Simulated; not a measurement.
# H₈N₂OSi₂: one molecule under many settings

Aim: run H₈N₂OSi₂ under a spread of inputs, and see what each costs and gives.

Method: the settings change from run to run; program: unnamed code, Gaussian basis.

## (1) The relaxed structure

The geometry comes from an earlier relaxation with PBE0-D4 in a triple-zeta def2 set; it is a stationary point, not always the lowest conformer.

SMILES `N[SiH2][SiH](N)O`, 13 atoms, charge 0, spin multiplicity 1.

Atoms are counted from 1 here; the program's logs count them from 0.

Bond lengths: N1–Si2 1.740 Å, N1–H6 1.009 Å, N1–H7 1.009 Å, Si2–Si3 2.355 Å, Si2–H8 1.490 Å, Si2–H9 1.497 Å, Si3–N4 1.710 Å, Si3–O5 1.655 Å, Si3–H10 1.486 Å, N4–H11 1.006 Å, N4–H12 1.008 Å, O5–H13 0.959 Å. Angles: Si2–N1–H6 118.3°, Si2–N1–H7 118.0°, H6–N1–H7 109.6°, N1–Si2–Si3 106.5°, N1–Si2–H8 105.8°, N1–Si2–H9 114.8°, Si3–Si2–H8 111.0°, Si3–Si2–H9 112.0°, H8–Si2–H9 106.5°, Si2–Si3–N4 101.4°, Si2–Si3–O5 115.0°, Si2–Si3–H10 113.1°, N4–Si3–O5 113.3°, N4–Si3–H10 113.4°, O5–Si3–H10 101.2°, Si3–N4–H11 124.9°, Si3–N4–H12 119.5°, H11–N4–H12 113.4° and more.

Geometry (Å):

```xyz
13
H8N2OSi2
N    -1.4522    1.1956    0.6639
Si   -0.9044    0.6391   -0.8916
Si    0.8823   -0.8386   -0.4808
N     0.5730   -1.3027    1.1353
O     2.3903   -0.1916   -0.6977
H    -0.8091    1.7199    1.2376
H    -2.3711    1.6080    0.7229
H    -2.0620   -0.0767   -1.4978
H    -0.5260    1.7254   -1.8503
H     0.9206   -1.9844   -1.4269
H     0.9821   -2.0989    1.5943
H    -0.2427   -0.9454    1.6065
H     2.6395    0.5157   -0.1007
```

## (2) B2PLYP/cc-pVDZ

This run has charge -1, multiplicity 2, atoms shaken by 0.08 Å, high accuracy, the search for lower states set to full.

File in.yaml:

```yaml
crystal:
  periodic: [false, false, false]
  atoms:
    - {symbol: N, position_ang: [-1.365949, 1.217172, 0.615951]}
    - {symbol: Si, position_ang: [-1.024747, 0.733550, -0.834514]}
    - {symbol: Si, position_ang: [0.830042, -0.778992, -0.485615]}
    - {symbol: N, position_ang: [0.488850, -1.324088, 1.073095]}
    - {symbol: O, position_ang: [2.422616, -0.302634, -0.684999]}
    - {symbol: H, position_ang: [-0.774657, 1.754168, 1.216129]}
    - {symbol: H, position_ang: [-2.418953, 1.681137, 0.718923]}
    - {symbol: H, position_ang: [-2.079244, -0.068407, -1.586313]}
    - {symbol: H, position_ang: [-0.564764, 1.788147, -1.989556]}
    - {symbol: H, position_ang: [0.919048, -2.063531, -1.457360]}
    - {symbol: H, position_ang: [1.053260, -2.145233, 1.668592]}
    - {symbol: H, position_ang: [-0.274860, -0.946136, 1.453594]}
    - {symbol: H, position_ang: [2.652936, 0.657639, -0.056737]}
basis:
  gaussian: {orbitals: cc-pVDZ}
total_charge: -1
magnetization: {spin_polarized: true, initial_magnetization: 1}
hamiltonian: {xc: {name: B2PLYP}}
accuracy: high
scf: {lower_state_search: full}
output: {forces: true}
```

Launch:

```
$ dft run in.yaml --threads 4 --pin off --events-out ev --progress --plain --max-ram 10444MiB
```

Standard output, cut to the lines that bear on the results:

```text
Functional definition: B2PLYP
  name "B2PLYP"
  cite "Grimme, J. Chem. Phys. 124, 034108 (2006) doi:10.1063/1.2148954"
  cite "Becke, Phys. Rev. A 38, 3098 (1988) doi:10.1103/PhysRevA.38.3098"
  cite "Lee, Yang & Parr, Phys. Rev. B 37, 785 (1988) doi:10.1103/PhysRevB.37.785"
[...]
2828 factors; integrals over basis functions are off by at most 9.4e-9 eV
[...]
mean field -20891.39585063 eV, -767.7446368139 hartree, gradient 8.0e-8 eV, S^2 0.752984; 4 other end points of the search recorded, 0 dependent functions left out
13 core orbitals not correlated: weight in the atoms' cores, before any rotation towards them, 1.000 or more for the frozen orbitals, at most 0.000 for the correlated occupied ones
reference -20891.39588367 eV, -767.7446380280 hartree; 17, 16 occupied and 88, 89 virtual orbitals, 2828 factors
second order -26.03581326 eV of doubles, -0.00000000 eV of singles
[...]
Total energy: -20898.42555324 eV, -768.0029736201 hartree
Atom 0 at    -1.365949     1.217172     0.615951 Å, force    -5.475508     2.670797     6.405364 eV/Å
Atom 1 at    -1.024747     0.733550    -0.834514 Å, force     4.081555    -2.268614    -8.143930 eV/Å
Atom 2 at     0.830042    -0.778992    -0.485615 Å, force    -0.832835    -0.146157    -2.387306 eV/Å
Atom 3 at     0.488850    -1.324088     1.073095 Å, force     5.492449    -5.257473     1.369609 eV/Å
Atom 4 at     2.422616    -0.302634    -0.684999 Å, force     2.301125     3.584512     1.862441 eV/Å
Atom 5 at    -0.774657     1.754168     1.216129 Å, force     1.032136     0.389230     0.409401 eV/Å
Atom 6 at    -2.418953     1.681137     0.718923 Å, force     1.757516    -0.842822    -0.149355 eV/Å
Atom 7 at    -2.079244    -0.068407    -1.586313 Å, force    -0.399428     0.417182     0.699598 eV/Å
Atom 8 at    -0.564764     1.788147    -1.989556 Å, force    -0.491438    -0.786757     0.855806 eV/Å
Atom 9 at     0.919048    -2.063531    -1.457360 Å, force     0.013381     0.997189     0.644365 eV/Å
Atom 10 at     1.053260    -2.145233     1.668592 Å, force    -2.190549     2.799168    -2.042237 eV/Å
Atom 11 at    -0.274860    -0.946136     1.453594 Å, force    -3.947821     1.800354     2.688204 eV/Å
Atom 12 at     2.652936     0.657639    -0.056737 Å, force    -1.340583    -3.356610    -2.211959 eV/Å
Dipole moment:    -0.012906    -0.066811     0.605924 e Å
```

Run time: 12 s. Hardware: 4 threads of AMD EPYC 9R45, shared host; peak memory 1.1 GiB.

Largest force 9.388 eV/Å, ⟨S²⟩ 0.753.

## (3) B97/aug-pcseg-2

Set apart from the defaults: density fitting with cc-pVTZ-jkfit.

File in.yaml:

```yaml
crystal:
  periodic: [false, false, false]
  atoms:
    - {symbol: N, position_ang: [-1.452177, 1.195553, 0.663870]}
    - {symbol: Si, position_ang: [-0.904443, 0.639102, -0.891631]}
    - {symbol: Si, position_ang: [0.882334, -0.838585, -0.480849]}
    - {symbol: N, position_ang: [0.573035, -1.302745, 1.135340]}
    - {symbol: O, position_ang: [2.390281, -0.191599, -0.697730]}
    - {symbol: H, position_ang: [-0.809083, 1.719914, 1.237650]}
    - {symbol: H, position_ang: [-2.371143, 1.608038, 0.722940]}
    - {symbol: H, position_ang: [-2.062000, -0.076680, -1.497825]}
    - {symbol: H, position_ang: [-0.525994, 1.725368, -1.850251]}
    - {symbol: H, position_ang: [0.920622, -1.984351, -1.426928]}
    - {symbol: H, position_ang: [0.982077, -2.098912, 1.594299]}
    - {symbol: H, position_ang: [-0.242715, -0.945358, 1.606514]}
    - {symbol: H, position_ang: [2.639505, 0.515655, -0.100699]}
basis:
  gaussian: {orbitals: aug-pcseg-2, fitting: {mean_field: cc-pVTZ-jkfit}}
hamiltonian: {xc: {name: B97}}
output: {forces: true}
```

The command is unchanged.

Standard output, cut to the lines that bear on the results:

```text
Functional definition: B97
  name "B97"
  cite "Becke, J. Chem. Phys. 107, 8554 (1997) doi:10.1063/1.475007"
[...]
      + integral(e_c_pw_opposite_spin*poly(b97_u_opposite, cos0, cos1, cos2))
719 factors; integrals over basis functions are off by at most 8.2e-1 eV
[...]
mean field -20914.77947916 eV, -768.6039693125 hartree, gradient 3.1e-5 eV, S^2 0.000000; 0 other end points of the search recorded, 0 dependent functions left out
[...]
reference -20914.77953245 eV, -768.6039712710 hartree; 29, 29 occupied and 393, 393 virtual orbitals, 719 factors
Total energy: -20914.77953245 eV, -768.6039712710 hartree
Atom 0 at    -1.452177     1.195553     0.663870 Å, force    -0.061747     0.037093     0.081186 eV/Å
Atom 1 at    -0.904443     0.639102    -0.891631 Å, force    -0.064478     0.017747    -0.227146 eV/Å
Atom 2 at     0.882334    -0.838585    -0.480849 Å, force    -0.095129    -0.129303    -0.198185 eV/Å
Atom 3 at     0.573035    -1.302745     1.135340 Å, force    -0.002898    -0.056065     0.135242 eV/Å
Atom 4 at     2.390281    -0.191599    -0.697730 Å, force     0.227616     0.108975    -0.001071 eV/Å
Atom 5 at    -0.809083     1.719914     1.237650 Å, force     0.007903     0.042944     0.056741 eV/Å
Atom 6 at    -2.371143     1.608038     0.722940 Å, force    -0.047970     0.040049     0.029294 eV/Å
Atom 7 at    -2.062000    -0.076680    -1.497825 Å, force     0.008010     0.014142     0.000411 eV/Å
Atom 8 at    -0.525994     1.725368    -1.850251 Å, force    -0.009126    -0.007670     0.008927 eV/Å
Atom 9 at     0.920622    -1.984351    -1.426928 Å, force     0.001368     0.002177     0.016538 eV/Å
Atom 10 at     0.982077    -2.098912     1.594299 Å, force     0.007801    -0.045853     0.052684 eV/Å
Atom 11 at    -0.242715    -0.945358     1.606514 Å, force    -0.010537    -0.025525     0.063740 eV/Å
Atom 12 at     2.639505     0.515655    -0.100699 Å, force     0.039187     0.001289    -0.018361 eV/Å
Dipole moment:    -0.172534     0.251089     0.501158 e Å
```

Run time: 4.7 s. Hardware: 4 threads of AMD EPYC 9R45, shared host; peak memory 1.1 GiB.

Largest force 0.255 eV/Å, dipole 2.82 D.

## (4) PBE0/aug-cc-pVDZ

This run has D4 dispersion.

Changes to in.yaml since step 3:

```diff
@@ -17,4 +17,3 @@
 basis:
-  gaussian: {orbitals: aug-pcseg-2, fitting: {mean_field: cc-pVTZ-jkfit}}
-hamiltonian: {xc: {name: B97}}
-output: {forces: true}
+  gaussian: {orbitals: aug-cc-pVDZ}
+hamiltonian: {xc: {name: PBE0}, dispersion: d4}
```

The command is unchanged.

Standard output:

```text
Functional definition: PBE0
  name "PBE0"
  cite "Adamo & Barone, J. Chem. Phys. 110, 6158 (1999) doi:10.1063/1.478522"
  cite "Perdew, Burke & Ernzerhof, Phys. Rev. Lett. 77, 3865 (1996) doi:10.1103/PhysRevLett.77.3865"
  parent pbe
  parameter a = 0.25
  parameter kappa = 0.804
  parameter beta = 0.06672455060314922
  exchange = (1 - a)*pbe_x(kappa = kappa, mu = beta*pi^2/3) + a*exact_x
  correlation = pbe_c(beta = beta)
1858 factors; their error is unknown
mean field evaluation 1: about -20887.2406 eV, gradient 9.2e1 eV
mean field evaluation 2: about -20860.4703 eV, gradient 1.4e2 eV
mean field evaluation 4: about -20903.2959 eV, gradient 2.8e0 eV
mean field evaluation 8: about -20903.3215 eV, gradient 4.2e-2 eV
mean field evaluation 16: about -20903.4209 eV, gradient 2.0e-5 eV
mean field -20903.42087066 eV, -768.1865481492 hartree, gradient 2.0e-5 eV, S^2 0.000000; 0 other end points of the search recorded, 0 dependent functions left out
reference -20903.42094290 eV, -768.1865508039 hartree; 29, 29 occupied and 166, 166 virtual orbitals, 1858 factors
Total energy: -20903.67362343 eV, -768.1958366420 hartree
```

It took 1.1 s on 4 threads of AMD EPYC 9R45, shared host.

## (5) r2SCAN0/def2-mTZVP

Set apart from the defaults: atoms shaken by 0.03 Å, D4 dispersion, relativity set to none, high accuracy.

File in.yaml:

```yaml
crystal:
  periodic: [false, false, false]
  atoms:
    - {symbol: N, position_ang: [-1.404687, 1.207302, 0.633243]}
    - {symbol: Si, position_ang: [-0.915551, 0.674140, -0.864703]}
    - {symbol: Si, position_ang: [0.873087, -0.830682, -0.511320]}
    - {symbol: N, position_ang: [0.576899, -1.315866, 1.128109]}
    - {symbol: O, position_ang: [2.407800, -0.199065, -0.643928]}
    - {symbol: H, position_ang: [-0.751401, 1.674020, 1.293644]}
    - {symbol: H, position_ang: [-2.399055, 1.610740, 0.738619]}
    - {symbol: H, position_ang: [-2.039044, -0.112387, -1.508439]}
    - {symbol: H, position_ang: [-0.517227, 1.723690, -1.855942]}
    - {symbol: H, position_ang: [0.928143, -2.011434, -1.431614]}
    - {symbol: H, position_ang: [0.959777, -2.120128, 1.584758]}
    - {symbol: H, position_ang: [-0.218377, -0.926675, 1.569047]}
    - {symbol: H, position_ang: [2.656355, 0.517825, -0.123210]}
basis:
  gaussian: {orbitals: def2-mTZVP}
hamiltonian: {xc: {name: r2SCAN0}, dispersion: d4, pseudopotentials: {relativity: none}}
accuracy: high
output: {forces: true}
```

Same command.

Standard output, cut to the lines that bear on the results:

```text
Functional definition: r2SCAN0
  name "r2SCAN0"
  cite "Bursch, Neugebauer, Ehlert & Grimme, J. Chem. Phys. 156, 134105 (2022) doi:10.1063/5.0086040"
  cite "Furness, Kaplan, Ning, Perdew & Sun, J. Phys. Chem. Lett. 11, 8208 (2020) doi:10.1021/acs.jpclett.0c02405"
  cite "Furness, Kaplan, Ning, Perdew & Sun, J. Phys. Chem. Lett. 11, 9248 (2020) doi:10.1021/acs.jpclett.0c03077"
  parent r2scan
[...]
2651 factors; integrals over basis functions are off by at most 1.2e-8 eV
[...]
mean field -20911.68018024 eV, -768.4900721778 hartree, gradient 5.5e-8 eV, S^2 0.000000; 0 other end points of the search recorded, 0 dependent functions left out
[...]
reference -20911.68018111 eV, -768.4900722100 hartree; 29, 29 occupied and 101, 101 virtual orbitals, 2651 factors
Total energy: -20911.76842449 eV, -768.4933150944 hartree
[...]
Atom 3 at     0.576899    -1.315866     1.128109 Å, force     0.458710     0.208763    -1.095241 eV/Å
Atom 4 at     2.407800    -0.199065    -0.643928 Å, force    -0.829437    -1.912757    -1.644263 eV/Å
Atom 5 at    -0.751401     1.674020     1.293644 Å, force    -0.971518    -0.565140    -0.912675 eV/Å
Atom 6 at    -2.399055     1.610740     0.738619 Å, force     2.509987    -0.890414    -0.100764 eV/Å
Atom 7 at    -2.039044    -0.112387    -1.508439 Å, force     0.244665     0.372378     0.289533 eV/Å
Atom 8 at    -0.517227     1.723690    -1.855942 Å, force    -0.095337    -0.008370     0.059460 eV/Å
Atom 9 at     0.928143    -2.011434    -1.431614 Å, force    -0.004926     0.345302     0.080522 eV/Å
Atom 10 at     0.959777    -2.120128     1.584758 Å, force    -0.002324    -0.090512     0.066821 eV/Å
Atom 11 at    -0.218377    -0.926675     1.569047 Å, force    -0.654649     0.089397     0.579658 eV/Å
Atom 12 at     2.656355     0.517825    -0.123210 Å, force     0.466113     1.705389     1.339921 eV/Å
Dipole moment:    -0.294717     0.351302     0.531572 e Å
```

It took 3.5 s on 4 threads of AMD EPYC 9R45, shared host; peak memory 0.72 GiB.

Largest force 4.258 eV/Å, dipole 3.37 D.

## (6) r2SCAN0/def2-TZVP

This run has atoms shaken by 0.15 Å, a grid of angular degree 23.

File in.yaml:

```yaml
crystal:
  periodic: [false, false, false]
  atoms:
    - {symbol: N, position_ang: [-1.088620, 1.053437, 0.626368]}
    - {symbol: Si, position_ang: [-0.756356, 0.788520, -0.928208]}
    - {symbol: Si, position_ang: [0.858668, -0.767343, -0.426575]}
    - {symbol: N, position_ang: [0.451711, -1.119370, 1.214209]}
    - {symbol: O, position_ang: [2.073331, -0.126089, -0.678546]}
    - {symbol: H, position_ang: [-1.132973, 1.767301, 1.096178]}
    - {symbol: H, position_ang: [-2.198667, 1.283698, 0.823734]}
    - {symbol: H, position_ang: [-1.988863, -0.386290, -1.543254]}
    - {symbol: H, position_ang: [-0.347736, 1.915528, -1.597948]}
    - {symbol: H, position_ang: [1.195743, -2.103245, -1.500764]}
    - {symbol: H, position_ang: [0.853244, -2.085373, 1.662330]}
    - {symbol: H, position_ang: [-0.396077, -1.012137, 1.710292]}
    - {symbol: H, position_ang: [2.603242, 0.413739, -0.069293]}
basis:
  gaussian: {orbitals: def2-TZVP, final_grid: {core_spheres: 8, valence_spheres: 7, degree: 23}}
hamiltonian: {xc: {name: r2SCAN0}}
output: {forces: true}
```

The command is unchanged.

Standard output, cut to the lines that bear on the results:

```text
Functional definition: r2SCAN0
  name "r2SCAN0"
  cite "Bursch, Neugebauer, Ehlert & Grimme, J. Chem. Phys. 156, 134105 (2022) doi:10.1063/5.0086040"
  cite "Furness, Kaplan, Ning, Perdew & Sun, J. Phys. Chem. Lett. 11, 8208 (2020) doi:10.1021/acs.jpclett.0c02405"
  cite "Furness, Kaplan, Ning, Perdew & Sun, J. Phys. Chem. Lett. 11, 9248 (2020) doi:10.1021/acs.jpclett.0c03077"
  parent r2scan
[...]
1349 factors; their error is unknown
[...]
mean field -20906.94271037 eV, -768.3159733712 hartree, gradient 1.6e-5 eV, S^2 0.000000; 0 other end points of the search recorded, 0 dependent functions left out
[...]
reference -20906.94272208 eV, -768.3159738018 hartree; 29, 29 occupied and 186, 186 virtual orbitals, 1349 factors
Total energy: -20906.94272208 eV, -768.3159738018 hartree
Atom 0 at    -1.088620     1.053437     0.626368 Å, force    -6.868541    -6.468040    -0.654643 eV/Å
[...]
Atom 3 at     0.451711    -1.119370     1.214209 Å, force     2.714710    -4.470571     1.465332 eV/Å
Atom 4 at     2.073331    -0.126089    -0.678546 Å, force    14.802617     7.686340    -0.709006 eV/Å
Atom 5 at    -1.132973     1.767301     1.096178 Å, force     2.779807    10.430593     6.450231 eV/Å
Atom 6 at    -2.198667     1.283698     0.823734 Å, force     1.933302    -2.396532    -1.527827 eV/Å
Atom 7 at    -1.988863    -0.386290    -1.543254 Å, force     1.485714     2.448404     0.603917 eV/Å
Atom 8 at    -0.347736     1.915528    -1.597948 Å, force     0.341934     1.995915    -1.730181 eV/Å
Atom 9 at     1.195743    -2.103245    -1.500764 Å, force    -1.114462     1.435555     1.738510 eV/Å
Atom 10 at     0.853244    -2.085373     1.662330 Å, force    -0.988023     3.238115    -1.789020 eV/Å
Atom 11 at    -0.396077    -1.012137     1.710292 Å, force    -0.791148     0.732058    -0.267339 eV/Å
Atom 12 at     2.603242     0.413739    -0.069293 Å, force    -0.422317    -0.505201    -0.877718 eV/Å
Dipole moment:    -0.067106     0.586957     0.655918 e Å
```

Run time: 1.3 s. Hardware: 4 threads of AMD EPYC 9R45, shared host; peak memory 0.61 GiB.

Largest force 16.694 eV/Å, dipole 4.24 D.

## (7) PBE0/STO-3G

Options: atoms shaken by 0.15 Å, D3(BJ) with three-body dispersion, high accuracy, the search for lower states set to full.

File in.yaml:

```yaml
crystal:
  periodic: [false, false, false]
  atoms:
    - {symbol: N, position_ang: [-1.463356, 1.131617, 0.700782]}
    - {symbol: Si, position_ang: [-0.983723, 0.534698, -1.018785]}
    - {symbol: Si, position_ang: [0.773565, -0.826779, -0.348194]}
    - {symbol: N, position_ang: [0.580198, -1.279292, 1.264327]}
    - {symbol: O, position_ang: [2.239876, -0.153883, -0.745340]}
    - {symbol: H, position_ang: [-0.726075, 1.641816, 1.299512]}
    - {symbol: H, position_ang: [-2.393320, 1.573987, 0.510564]}
    - {symbol: H, position_ang: [-2.291850, 0.239818, -1.483830]}
    - {symbol: H, position_ang: [-0.567370, 1.929927, -1.670038]}
    - {symbol: H, position_ang: [0.775509, -2.056198, -1.732124]}
    - {symbol: H, position_ang: [0.974336, -1.987723, 1.440771]}
    - {symbol: H, position_ang: [-0.259427, -0.846208, 1.332131]}
    - {symbol: H, position_ang: [2.654411, 0.609339, -0.469049]}
basis:
  gaussian: {orbitals: STO-3G}
hamiltonian: {xc: {name: PBE0}, dispersion: d3bjatm}
accuracy: high
scf: {lower_state_search: full}
output: {forces: true}
```

Same command.

Standard output, cut to the lines that bear on the results:

```text
Functional definition: PBE0
  name "PBE0"
  cite "Adamo & Barone, J. Chem. Phys. 110, 6158 (1999) doi:10.1063/1.478522"
  cite "Perdew, Burke & Ernzerhof, Phys. Rev. Lett. 77, 3865 (1996) doi:10.1103/PhysRevLett.77.3865"
  parent pbe
[...]
889 factors; integrals over basis functions are off by at most 2.5e-8 eV
[...]
mean field -20645.05102629 eV, -758.6916314978 hartree, gradient 4.9e-8 eV, S^2 0.000000; 0 other end points of the search recorded, 0 dependent functions left out
[...]
reference -20645.05102850 eV, -758.6916315791 hartree; 29, 29 occupied and 12, 12 virtual orbitals, 889 factors
Total energy: -20645.32825988 eV, -758.7018196446 hartree
Atom 0 at    -1.463356     1.131617     0.700782 Å, force     0.863663    -2.344907    -1.712787 eV/Å
Atom 1 at    -0.983723     0.534698    -1.018785 Å, force     1.546108     4.334988     3.229739 eV/Å
[...]
Atom 3 at     0.580198    -1.279292     1.264327 Å, force    -3.842688    15.243865    -7.359317 eV/Å
Atom 4 at     2.239876    -0.153883    -0.745340 Å, force    -2.157408    -6.163409    -2.819619 eV/Å
Atom 5 at    -0.726075     1.641816     1.299512 Å, force    -1.810118     0.170598    -1.411101 eV/Å
Atom 6 at    -2.393320     1.573987     0.510564 Å, force     0.763360     1.069081     1.384353 eV/Å
Atom 7 at    -2.291850     0.239818    -1.483830 Å, force    -0.421376    -0.710804    -0.637154 eV/Å
Atom 8 at    -0.567370     1.929927    -1.670038 Å, force    -0.429240    -2.664475     0.420449 eV/Å
Atom 9 at     0.775509    -2.056198    -1.732124 Å, force     0.126311     2.527063     3.879492 eV/Å
Atom 10 at     0.974336    -1.987723     1.440771 Å, force     7.322811   -16.303176     5.916218 eV/Å
Atom 11 at    -0.259427    -0.846208     1.332131 Å, force    -5.168896     0.715802     3.602011 eV/Å
Atom 12 at     2.654411     0.609339    -0.469049 Å, force     1.814872     5.380633     2.780052 eV/Å
Dipole moment:    -0.032334     0.123903     0.078360 e Å
```

Run time: 0.75 s. Hardware: 4 threads of AMD EPYC 9R45, shared host.

Largest force 18.826 eV/Å, dipole 0.72 D.

(Part 1 of 2 ends here.)
